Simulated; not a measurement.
# MnO (Fm-3m): the volume at zero pressure, part 2 of 3

Aim: the volume at which the pressure of MnO (Fm-3m) vanishes.

DFT PBE+U (U_eff = 3.9 eV on Mn 3d), scalar-relativistic, plane waves, PAW. Earlier steps stand in the parts before.

**4. Next volume, run 3**

File input.yaml:

```yaml
crystal:
  lattice:
    - [0.0, 2.2680518485, 2.2680518485]
    - [2.2680518485, 0.0, 2.2680518485]
    - [2.2680518485, 2.2680518485, 0.0]
  atoms:
    - { symbol: Mn, position: [0.0, 0.0, 0.0], spin: 4.7 }
    - { symbol: O, position: [0.5, 0.5, 0.5] }
basis:
  ecutwfc: 420
  ecutrho_ratio: 4
kpoints:
  mp_grid: { grid: [12, 12, 12] }
hamiltonian:
  xc: pbe
  hubbard:
    sites:
      - { species: Mn, l: d, u_eff: 3.9, starting_ns: start.occupation_matrices }
    ns_hold: { iters: 6 }
scf:
  occupations: { method: gaussian, width: 0.05 }
  lower_state_search: "off"
output:
  forces: true
  stress: true
  eigenvalues: true
  populations: true
  hubbard: { sites: [{ species: Mn, l: d }] }
magnetization:
  spin_polarized: true
```

start.occupation_matrices holds the open shells' occupation matrices from the neighbouring geometry.

Command:

```
> dft run input.yaml --threads 2 --pin off --max-ram 5120MiB --backend cpu --events-out ev --progress --plain --runs-dir out
```

Output:

```text
Warning: RAYON_NUM_THREADS=2 ignored (pool sized by the plan → 2); use --threads N
Mn: projections on atomic orbitals take those of the free atom [Ne] 3s2 3p6 3d5 4s2, of charge +0.00 (hamiltonian.pseudopotentials.projection_atoms); the dataset's partial waves leave at most 9.0e-7 of an orbital's norm unspanned inside its sphere
O: projections on atomic orbitals take those of the free atom [He] 2s2 2p4, of charge +0.00 (hamiltonian.pseudopotentials.projection_atoms); the dataset's partial waves leave at most 1.9e-8 of an orbital's norm unspanned inside its sphere
hamiltonian.hubbard.sites[].starting_ns: atoms 0 take their starting occupation matrices from start.occupation_matrices, whose run converged (SHA-256 )
Engine: dft, aarch64-unknown-linux-gnu
Pseudopotentials: kind: paw
Pseudopotential: Mn, paw, valence charge 15, recommended cutoff 420 eV (normal), Mn.paw
Pseudopotential: O, paw, valence charge 6, recommended cutoff 420 eV (normal), O.paw
Functional definition: PBE
  parameter kappa = 0.804
  parameter beta = 0.06672455060314922
  exchange = pbe_x(kappa = kappa, mu = beta*pi^2/3)
  correlation = pbe_c(beta = beta)
Crystal: 2 atoms, lattice volume = 23.334 Å³
Basis set: ecut = 420 eV, 459 PW (Γ), exchange–correlation on 48×48×48 points (8 copies of the dense FFT grid, shifted against one another)
Bands: 17, of which v1, the nominal top of the filled ones, is band 11 counted from 1 (10 counted from 0)
Symmetry: 48 space group operations
Space group: Fm-3m (ITA 225), of the structure as read, at distance tolerance 2.9e-5 Å
Magnetic group: BNS 225.116 (UNI 1618), of the structure as read, at distance tolerance 2.9e-5 Å
k-points: 72 of 1728
Non-local potential: Mn, projectors of the file, l = 0: 3, l = 1: 2, l = 2: 3, l = 3: 1
Non-local potential: O, projectors of the file, l = 0: 2, l = 1: 2, l = 2: 1
PAW form: soft (Blöchl's): semilocal exchange-correlation on the pseudo side does not see the compensation charge
PAW one-centre angular grid: Mn, 590 points (default); XC on 64 Gauss nodes
PAW one-centre angular grid: O, 110 points (default); XC on 64 Gauss nodes
Initial density: superposition of atomic densities (chi_scale 0.1, normalization cell, long waves kept (reshape's long-wave potential 0.00 eV rms))
Starting moments: Σ|m| = 4.7 μB on 1 of 2 sites
Initial wavefunctions: pseudopotential atomic-orbital guess
Functional: x = pbe(κ = 0.804, μ = 0.2195149727645171), c = pbe(β = 0.06672455060314922)
SCF iter   1: F=—  HF=-4466.460121 eV  |F-HF|=—  |Δ(HF+E_count)|=         —  Δρ=9.57e-2 (↑9.57e-2 ↓8.93e-2)  dr2=5.92e0  dr2_m=1.78e-1  M=4.993 μB ∫|m|=4.993 μB  β_m=1.00  ethr=3.10e-3  ⟨swp⟩=3.8  Hψ=10017  notcnv=0
preconditioner: auto → none  [insulator: Δε(μ)=0.122 eV  Ē_g=13.463 eV  σ=0.050 eV  W_gap=0.54  n_scr=8 (ndim 8)  ℏωp=27.7 eV  f_vac=0.000  D(μ)=0.19/eV (n_scr^D=0)  ε∞_Penn≈5.2]
SCF iter   2: F=—  HF=-4465.495840 eV  |F-HF|=—  |Δ(HF+E_count)|=   9.64e-1  Δρ=3.24e-2 (↑2.53e-2 ↓3.24e-2)  dr2=5.65e-1  dr2_m=5.04e-2  M=5.000 μB ∫|m|=5.000 μB  β_m=1.00  ethr=3.10e-3  ⟨swp⟩=2.9  Hψ=6363  notcnv=0  defer=185
SCF iter   3: F=—  HF=-4465.458748 eV  |F-HF|=—  |Δ(HF+E_count)|=   3.71e-2  Δρ=1.15e-2 (↑1.15e-2 ↓1.03e-2)  dr2=7.42e-2  dr2_m=8.75e-4  M=5.000 μB ∫|m|=5.000 μB  β_m=1.00  ethr=2.69e-3  ⟨swp⟩=2.0  Hψ=3819  notcnv=0  defer=185
SCF iter   4: F=—  HF=-4465.518054 eV  |F-HF|=—  |Δ(HF+E_count)|=   5.93e-2  Δρ=6.94e-3 (↑6.94e-3 ↓5.76e-3)  dr2=1.43e-2  dr2_m=3.96e-4  M=5.000 μB ∫|m|=5.000 μB  β_m=0.30  ethr=3.53e-4  ⟨swp⟩=2.4  Hψ=3955  notcnv=0  defer=185
Mixer restart at iter 4: flushing history
spin-set hold released at iteration 4 (site moments contracting): the magnetisation degrees of freedom join the quasi-Newton model from the next iteration; the mixer history was flushed
SCF iter   5: F=—  HF=-4465.542293 eV  |F-HF|=—  |Δ(HF+E_count)|=   2.42e-2  Δρ=4.40e-3 (↑4.40e-3 ↓3.51e-3)  dr2=6.04e-3  dr2_m=2.55e-4  M=5.000 μB ∫|m|=5.000 μB  β_m=0.62  ethr=6.82e-5  ⟨swp⟩=2.0  Hψ=2953  notcnv=0  defer=185
SCF iter   6: F=—  HF=-4465.571682 eV  |F-HF|=—  |Δ(HF+E_count)|=   2.94e-2  Δρ=4.83e-3 (↑4.62e-3 ↓4.83e-3)  dr2=1.73e-2  dr2_m=1.14e-5  M=5.000 μB ∫|m|=5.000 μB  β_m=0.46  ethr=2.87e-5  ⟨swp⟩=2.0  Hψ=4531  notcnv=0  defer=185
SCF iter   7: F=—  HF=-4465.567506 eV  |F-HF|=—  |Δ(HF+E_count)|=   4.18e-3  Δρ=4.33e-4 (↑4.33e-4 ↓2.71e-4)  dr2=4.31e-5  dr2_m=1.67e-5  M=5.000 μB ∫|m|=5.000 μB  β_m=0.46  ethr=2.87e-5  ⟨swp⟩=2.1  Hψ=4078  notcnv=0  defer=185
Mixer restart at iter 7: flushing history
SCF iter   8: F=—  HF=-4465.567628 eV  |F-HF|=—  |Δ(HF+E_count)|=         —  Δρ=2.20e-4 (↑2.20e-4 ↓1.83e-4)  dr2=1.07e-5  dr2_m=6.02e-6  M=5.000 μB ∫|m|=5.000 μB  β_m=0.46  ethr=2.05e-7  ⟨swp⟩=1.3  Hψ=3055  notcnv=0  defer=185
SCF iter   9: F=—  HF=-4465.567673 eV  |F-HF|=—  |Δ(HF+E_count)|=   4.53e-5  Δρ=1.53e-4 (↑1.53e-4 ↓8.09e-5)  dr2=2.04e-6  dr2_m=2.32e-6  M=5.000 μB ∫|m|=5.000 μB  β_m=0.69  ethr=5.08e-8  ⟨swp⟩=2.1  Hψ=2889  notcnv=0  defer=185
SCF iter  10: F=—  HF=-4465.567701 eV  |F-HF|=—  |Δ(HF+E_count)|=   2.75e-5  Δρ=2.24e-4 (↑1.40e-4 ↓2.24e-4)  dr2=2.64e-5  dr2_m=5.96e-7  M=5.000 μB ∫|m|=5.000 μB  β_m=0.51  ethr=9.70e-9  ⟨swp⟩=2.5  Hψ=3892  notcnv=0  defer=185
SCF iter  11: F=—  HF=-4465.567695 eV  |F-HF|=—  |Δ(HF+E_count)|=   6.10e-6  Δρ=3.88e-5 (↑3.88e-5 ↓3.22e-5)  dr2=1.02e-8  dr2_m=2.67e-7  M=5.000 μB ∫|m|=5.000 μB  β_m=0.76  ethr=4.76e-10  ⟨swp⟩=5.8  Hψ=13218  notcnv=0
SCF iter  12: F=-4465.567695 eV  HF=-4465.567695 eV  |F-HF|=1.91e-8  |Δ(HF+E_count)|=   1.40e-7  Δρ=1.06e-5 (↑1.06e-5 ↓2.44e-6)  dr2=1.93e-8  dr2_m=4.81e-9  M=5.000 μB ∫|m|=5.000 μB  ethr=4.86e-11  ⟨swp⟩=4.1  Hψ=8634  notcnv=0
SCF 1 converged in 12 iterations: F = -4465.567695 eV  dr2 = 1.93e-8
SCF converged after 12 iterations
Magnetization: 5.0000 μB (13.0000 up, 8.0000 down)
Absolute magnetization: 5.0000 μB (∫|ρ↑−ρ↓|, with the PAW one-centre terms)
Spin contamination: 0.0057 ħ² per cell (⟨S²⟩ above its minimum at these occupations)
Per-site moments (μB) at R_I (Å): [(4.324534865661188, 0.9355713875062499), (0.16018913050052397, 0.9355713875062499)]
Free energy (F): -4465.567695 eV
Harris-Foulkes:  -4465.567695 eV  (|F-HF|=1.91e-8)
Internal energy: -4465.567652 eV  (E = F + TS)
E sigma→0 (E₀):  -4465.567673 eV
Entropy (-TS):   -0.000043 eV (-0.021 meV/atom)
Fermi energy:    11.647062 eV
--- Per-component energies (eV) ---
  E_band       = -276.733907
  E_kinetic    = 471.792362
  E_local      = -2299.310017  (includes V_loc(G=0)·N_el)
  E_nonlocal   = 303.297842
  E_hartree    = 919.037830
  E_xc         = -184.016740
  E_vxc        = -235.006018  (∫ρ·V_xc dr)
  E_hubbard    = 0.480585  (on-site DFT+U / exact-exchange correction)
  E_vhub       = -9.249249  (the Hubbard potential's part of the band-sum identity)
  E_paw        = -1466.161775  (= ΣΔE_a)
  E_vpaw       = -346.345225  (= ΣTr[D̂ρ^β])
  E_aug_tail   = 0.002406  (compensation charges beyond the density's cutoff)
  E_ewald      = -2210.690145
  E_smearing   = -0.000043  (= −TS)
  E_closure    = 0.000000  (closes the sum)
  Σ components = -4465.567695   (vs F -4465.567695, Δ=0.00e0)
--- Specified on-site occupations, and those of the state reported ---
  electrons in the specified blocks: 5.2541 specified, 5.2361 found
  site 0 (l=d) ↓: largest change of an orbital's occupation 0.0060; electrons 0.2688 specified, 0.2494 found; spectral distance 0.0095
  site 0 (l=d) ↑: largest change of an orbital's occupation 0.0003; electrons 4.9854 specified, 4.9867 found; spectral distance 0.0006
--- Forces (eV/Å), atoms counted from 1 ---
  atom   1  Mn    -0.00000000    -0.00000000    -0.00000000
  atom   2  O      0.00000000    -0.00000000     0.00000000
  max |Σ_I F_I| component: 1.36e-29 eV/Å
--- Stress (GPa, compression-positive) ---
       -0.295368      -0.000000       0.000000
        0.000000      -0.295368       0.000000
       -0.000000       0.000000      -0.295368
  P = ⅓ Tr σ = -0.2954 GPa (-2.954 kbar)
--- Band table (eV; the first three rows and the last of 144) ---
  k-point 0 ↑: bands = ["-69.5892", "-38.3236", "-38.3236", "-38.3236", "-7.1227", "7.0042", "7.0042", "7.0042", "7.4866", "7.4866", "9.2038", "9.2038", "9.2038", "11.6062", "26.0661", "28.0389", "28.0389"]
  k-point 1 ↑: bands = ["-69.5889", "-38.3269", "-38.3241", "-38.3241", "-7.0681", "6.8706", "6.9894", "6.9894", "7.2980", "7.2980", "8.8290", "9.4825", "9.4825", "12.1724", "25.1536", "27.7695", "27.7695"]
  k-point 2 ↑: bands = ["-69.5881", "-38.3358", "-38.3253", "-38.3253", "-6.9149", "6.3645", "6.6618", "6.6618", "7.2706", "7.2706", "8.4294", "10.0477", "10.0477", "13.2471", "23.4888", "26.8727", "26.8727"]
  k-point 71 ↓: bands = ["-64.5223", "-33.3937", "-33.3937", "-33.3782", "-5.7879", "7.3122", "7.3122", "7.8344", "15.3767", "15.3767", "15.9645", "16.5321", "16.6026", "20.8479", "21.8091", "21.8091", "24.3144"]
Occupation matrices written to <dir>
--- Löwdin populations: 2 sites ---
  site symbol       q [e]    m [muB]
     0     Mn     13.7425     4.7768
     1      O      7.1266     0.2009
  spilling = 0.006233 (of n_electrons = 21.000000)
--- Occupation matrices: 1 shell (run DFT+U table (all-electron-ortho-atomic); ε = 3.18e-4) ---
  Mn0 d_3D: site group Oh (m-3m)
  Mn0 d_3D up     Tr n = 4.9867  λ = 0.995 0.995 0.999 0.999 0.999  [2× z2 0.50 (Eg 1.00) Eg(1.00) | 3× xz 0.33 (T2g 1.00) T2g(1.00)]
  Mn0 d_3D dn     Tr n = 0.2494  λ = 0.028 0.028 0.028 0.083 0.083  [3× xz 0.33 (T2g 1.00) T2g(1.00) | 2× z2 0.50 (Eg 1.00) Eg(1.00)]
  specified occupation → Mn0 d_3D up: matrix, ‖Δ‖_F = 0.0006, Tr Δ = -0.0013, displaced = 0.0007, d_λ = 0.0006; orbital distance = 0.0000
  specified occupation → Mn0 d_3D dn: matrix, ‖Δ‖_F = 0.0095, Tr Δ = +0.0194, displaced = 0.0097, d_λ = 0.0095; orbital distance = 0.0000
  Tr n, λ and their labels are of the run-group-symmetrised matrices; stabiliser: 48 of 96 elements of G0×{1,Θ} (closed), max defect 2.3e-15 at τ = 6.8e-5
```

Run time: 3.9 s. Hardware: 2 threads of Arm Neoverse V1, shared host; peak memory 0.33 GiB.

Result: volume 11.667 Å³/atom, pressure -0.30 GPa, gap on the mesh 0.01 eV, moments in the atoms' spheres Mn 4.32; O 0.16 μB.

[end of part 2 of 3]
